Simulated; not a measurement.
# An interface of InP on Ge, part 3 of 3

The task, for Ge: strain InP to the base's plane, then build the interface, and read its line-up and energy.

DFT r2SCAN, scalar-relativistic, plane waves, PAW.

## Step 7: Relaxing the stack

The COD entry's cell or inner coordinates are ideal or old and differ from later refinements, so a difference from it is no clean test against experiment.

File input.yaml:

```yaml
crystal:
  lattice:
    - [4.0128347831, 0.0, 0.0]
    - [0.0, 5.6750053739, 0.0]
    - [20.0639755518, 28.3750539003, 20.8008162359]
  atoms:
    - { symbol: Ge, position: [0.379813597, 0.8798122942, 0.0240375183] }
    - { symbol: Ge, position: [0.879813597, 1.1298122942, 0.0240375183] }
    - { symbol: Ge, position: [0.3975254183, 0.897518888, 0.1204961076] }
    - { symbol: Ge, position: [0.8975254183, 1.147518888, 0.1204961076] }
    - { symbol: Ge, position: [0.4152372397, 0.9152254818, 0.216954697] }
    - { symbol: Ge, position: [0.9152372397, 1.1652254818, 0.216954697] }
    - { symbol: Ge, position: [0.4329490611, 0.9329320755, 0.3134132863] }
    - { symbol: Ge, position: [0.9329490611, 1.1829320755, 0.3134132863] }
    - { symbol: Ge, position: [0.4506608825, 0.9506386693, 0.4098718757] }
    - { symbol: Ge, position: [0.9506608825, 1.2006386693, 0.4098718757] }
    - { symbol: P, position: [0.4506617403, 0.9436954784, 0.5098717357] }
    - { symbol: In, position: [0.9506600248, 1.2075818602, 0.5098720156] }
    - { symbol: P, position: [0.4329499189, 0.9259888847, 0.6134131464] }
    - { symbol: In, position: [0.9329482034, 1.1898752664, 0.6134134263] }
    - { symbol: P, position: [0.4152380975, 0.9082822909, 0.716954557] }
    - { symbol: In, position: [0.915236382, 1.1721686727, 0.7169548369] }
    - { symbol: P, position: [0.3975262761, 0.8905756971, 0.8204959677] }
    - { symbol: In, position: [0.8975245606, 1.1544620789, 0.8204962476] }
    - { symbol: P, position: [0.3798144547, 0.8728691034, 0.9240373783] }
    - { symbol: In, position: [0.8798127392, 1.1367554851, 0.9240376582] }
basis:
  ecutwfc: 500
kpoints:
  mp_grid: { grid: [9, 6, 2] }
hamiltonian:
  xc: r2scan
scf:
  occupations: { method: gaussian, width: 0.02 }
output:
  forces: true
  stress: true
  eigenvalues: true
  populations: true
relax:
  adjacent_minimum: "off"
  f_tol: 0.02
  max_steps: 70
  cell: { fix: [a, b, gamma], stress_tol: 0.15 }
```

Run with:

```
$ dft run input.yaml --threads 4 --pin off --max-ram 10240MiB --backend cpu --events-out ev --progress --plain --runs-dir out
```

What it wrote:

```text
[... 69 lines left out ...]
  E_vtau       = 89.481916  (kinetic-family band-sum trace: ∫τ·v_τ [+ j·A + Jᵃ·Aᵃ] dr)
  E_ewald      = -13317.523980
  E_core_change = -6.484139  (= ΣΔE_core)
  E_smearing   = -0.000000  (= −TS)
  E_closure    = -0.000000  (closes the sum)
  Σ components = -74887.077919   (vs F -74887.077919, Δ=0.00e0)
--- Forces (eV/Å), atoms counted from 1 ---
  atom   1  Ge     0.00000211     0.00289006    -0.00159836
  atom   2  Ge    -0.00000194    -0.00129498     0.00465673
  atom   3  Ge    -0.00000243    -0.00903946     0.00101719
  atom   4  Ge     0.00000265     0.00121896     0.00076123
  atom   5  Ge    -0.00000152     0.00504356    -0.00000308
  atom   6  Ge     0.00000131     0.00553647    -0.00000137
  atom   7  Ge     0.00000249    -0.00903718    -0.00101384
  atom   8  Ge    -0.00000255     0.00121891    -0.00075494
  atom   9  Ge    -0.00000139     0.00288205     0.00159102
  atom  10  Ge     0.00000203    -0.00129119    -0.00465516
  atom  11  P     -0.00000056    -0.00205698    -0.00222470
  atom  12  In    -0.00000037     0.00446860     0.00205932
  atom  13  P      0.00000010     0.00070212    -0.00149172
  atom  14  In    -0.00000006     0.00058134     0.00649484
  atom  15  P      0.00000029    -0.00120269     0.00000333
  atom  16  In    -0.00000027    -0.00432026    -0.00000179
  atom  17  P      0.00000050     0.00070173     0.00149202
  atom  18  In     0.00000010     0.00057825    -0.00649821
  atom  19  P     -0.00000043    -0.00205654     0.00222613
  atom  20  In    -0.00000003     0.00447437    -0.00205868
  max |Σ_I F_I| component: 2.85e-6 eV/Å
--- Stress (GPa, compression-positive) ---
        3.215796      -0.000096       0.000046
       -0.000096       2.521111      -0.000003
        0.000046      -0.000003       0.000409
  P = ⅓ Tr σ = 1.9124 GPa (19.124 kbar)
--- Band table (eV; the first three rows and the last of 56) ---
[... 4 lines left out ...]
--- Relaxed structure (5 steps of the walk, 5 accepted, 1 SCFs on fresh bases) ---
  F+E_penalty+E_count = -74887.07791895 eV   max|allowed force component| = 9.039e-3 eV/Å   (the final SCF, on the basis selected at the relaxed cell)
  cell:  # Å, volume = 473.3945 Å³
    - [4.0128347827303195, -4.802674332251217e-11, 5.4469550724758694e-5]
    - [-1.179715970933871e-10, 5.675005373883476, 1.3694892232399608e-5]
    - [20.064257896175498, 28.375104087847856, 20.788003651401837]
  atoms:
    - { symbol: Ge, position: [0.37718416946289235, 0.8995514600052952, 0.024566514468117067] }
    - { symbol: Ge, position: [0.8754280607693712, 1.1431746498704936, 0.02491712578201377] }
    - { symbol: Ge, position: [0.4007188314580198, 0.9323831389335012, 0.11985886917800952] }
    - { symbol: Ge, position: [0.8940578703732309, 1.1744700544310267, 0.12119073953788606] }
    - { symbol: Ge, position: [0.4152329341421186, 0.9444545513852809, 0.21695517383907217] }
    - { symbol: Ge, position: [0.9152352608192551, 1.1940261263260337, 0.21695442956496624] }
    - { symbol: Ge, position: [0.4297594762533383, 0.9614266365932893, 0.3140500346345149] }
    - { symbol: Ge, position: [0.9364125934497474, 1.2168269097228164, 0.31271923697469173] }
    - { symbol: Ge, position: [0.4532905149341704, 0.9756639489265653, 0.40934371515803836] }
    - { symbol: Ge, position: [0.9550519892842719, 1.222801151629283, 0.40899153272576266] }
    - { symbol: P, position: [0.4603685766082153, 0.9306097762230534, 0.5079276713899421] }
    - { symbol: In, position: [0.9592546724758844, 1.200834213375571, 0.5081505903438475] }
    - { symbol: P, position: [0.4298716408629826, 0.891768976162004, 0.6140272595732359] }
    - { symbol: In, position: [0.9386228654567486, 1.1647431336502296, 0.6122769688201807] }
    - { symbol: P, position: [0.41524206920567375, 0.8768481805690334, 0.7169542815824455] }
    - { symbol: In, position: [0.915238019623966, 1.1413288156995542, 0.716955023633182] }
    - { symbol: P, position: [0.40059885969542464, 0.8624925445656162, 0.8198825753699394] }
    - { symbol: In, position: [0.8918528329690103, 1.1179702299826841, 0.8216316661385304] }
    - { symbol: P, position: [0.37010952922412343, 0.8403449584175045, 0.925980890018427] }
    - { symbol: In, position: [0.8712140276315603, 1.1127901789311618, 0.925759640767196] }
--- Löwdin populations: 20 sites ---
  site symbol       q [e]
     0     Ge     14.0943
     1     Ge     13.8817
     2     Ge     13.9824
     3     Ge     13.9745
     4     Ge     13.9826
     5     Ge     13.9742
     6     Ge     13.9824
     7     Ge     13.9745
     8     Ge     14.0943
     9     Ge     13.8817
    10      P      5.1955
    11     In     12.7284
    12      P      5.2943
    13     In     12.6576
    14      P      5.2937
    15     In     12.6670
    16      P      5.2943
    17     In     12.6576
    18      P      5.1955
    19     In     12.7284
  spilling = 0.002022 (of n_electrons = 230.000000)
```

Wall time 27 min (4 threads of Arm Neoverse V1, shared host); peak memory 5 GiB.

Step by step:

| step | energy from step 1 (eV/cell) | largest force component (eV/Å) | pressure (GPa) | volume (Å³) |
| --- | --- | --- | --- | --- |
| 1 | 0.0000 | 0.7850 | 2.12 | 473.69 |
| 2 | -0.3256 | 0.3364 | 1.68 | 474.57 |
| 3 | -0.3529 | 0.1036 | 1.87 | 473.58 |
| 4 | -0.3552 | 0.0227 | 1.91 | 473.42 |
| 5 | -0.3555 | 0.0090 | 1.91 | 473.39 |
| 6 | -0.3554 | 0.0090 | 1.91 | 473.39 |

Step 1 is the start. Step 6 repeats the geometry before it on a plane-wave basis chosen anew for that cell, so its energy need not be comparable with the rows above.

|  | before | after | change |
| --- | --- | --- | --- |
| a (Å) | 4.013 | 4.013 | 0.0 % |
| b (Å) | 5.675 | 5.675 | 0.0 % |
| c (Å) | 40.502 | 40.495 | 0.0 % |
| volume (Å³/atom) | 23.68 | 23.67 | -0.1 % |
| shortest distance (Å) | 2.457 | 2.356 | -4.1 % |
| space group (0.01 Å) | Pmm2 | Pmm2 | same |

Plane-averaged electrostatic potential energy of an electron across the stack, counted from the valence-band top:

z (Å), V (eV) and a bar:
```
     0.00      -3.82 ################
     0.55      -6.72 #######
     0.83      -5.47 ###########
     1.39      -0.66 ###########################
     1.66      -0.85 ##########################
     2.22      -5.69 ##########
     2.49      -6.74 #######
     3.05      -3.52 #################
     3.33      -0.94 ##########################
     3.88      -2.68 ####################
     4.16      -5.21 ############
     4.71      -6.21 ########
     4.99      -4.13 ###############
     5.54      -0.26 ############################
     5.82      -2.04 ######################
     6.37      -6.48 ########
     6.65      -6.49 ########
     7.21      -2.10 ######################
     7.48      -0.34 ############################
     8.04      -4.22 ###############
     8.32      -6.26 ########
     8.87      -5.15 ############
     9.15      -2.57 ####################
     9.70      -0.74 ##########################
     9.98      -3.81 ################
    10.53      -8.77 
    10.81      -7.78 ###
    11.36      -1.08 #########################
    11.64       0.33 ##############################
    12.20      -4.21 ###############
    12.47      -7.55 ####
    13.03      -7.55 ####
    13.30      -4.14 ###############
    13.86       0.30 ##############################
    14.14      -1.37 ########################
    14.69      -8.00 ###
    14.97      -8.68 
    15.52      -3.24 ##################
    15.80      -0.27 ############################
    16.35      -2.09 ######################
    16.63      -5.88 ##########
    17.18      -8.54 #
    17.46      -6.20 ########
    18.02       0.00 #############################
    18.29       0.01 #############################
    18.85      -6.24 ########
    19.12      -8.54 #
    19.68      -5.84 ##########
    19.96      -2.18 ######################
    20.51      -1.14 #########################
```

By site:

```tsv
atom	Löwdin electrons
Ge1	14.09
Ge2	13.88
Ge3	13.98
Ge4	13.97
Ge5	13.98
Ge6	13.97
Ge7	13.98
Ge8	13.97
Ge9	14.09
Ge10	13.88
P11	5.20
In12	12.73
P13	5.29
In14	12.66
P15	5.29
In16	12.67
P17	5.29
In18	12.66
P19	5.20
In20	12.73
```

The Löwdin counts miss 0.47 of the 230 electrons, which the atomic orbitals do not span, so they are no charges.

The plane's vectors are held, so a pressure remains.

## Step 8: What the interface gives

The line-up uses the running mean of the potential in each layer's middle and the two bulk runs.

```tsv
quantity	value
distance across the interface (one of the two)	2.05 Å
slope of the mean potential in base and film	0.000, 0.000 eV/Å
bulk gaps, base and strained film	0.35 eV, 1.00 eV
valence band offset, film less base	-0.43 eV
conduction band offset, film less base	+0.21 eV
type of alignment	I (straddling)
excess energy, both interfaces	0.24 J/m²
gap of the stack on the mesh	0.46 eV
```

## Step 9: What came out

The summary covers parts 1 to 3.

```
                                quantity           value
strain of the film in the plane (xx, yy)  -3.9 %, -3.9 %
               strain energy of the film     33 meV/atom
     valence band offset, film less base        -0.43 eV
  conduction band offset, film less base        +0.21 eV
                       type of alignment  I (straddling)
          excess energy, both interfaces       0.24 J/m²
            gap of the stack on the mesh         0.46 eV
```

The film's valence top lies 0.43 eV below the base's and its conduction bottom 0.21 eV above: type I (straddling). The conduction offset inherits the error of both semilocal gaps. Against the base's bulk and the strained film's bulk the cell costs 0.24 J/m² for its two interfaces. Gaps are read on the k points sampled, so a crossing between them can be missed.

Spin-orbit coupling is left out, though the cell holds In; it can move the gap.
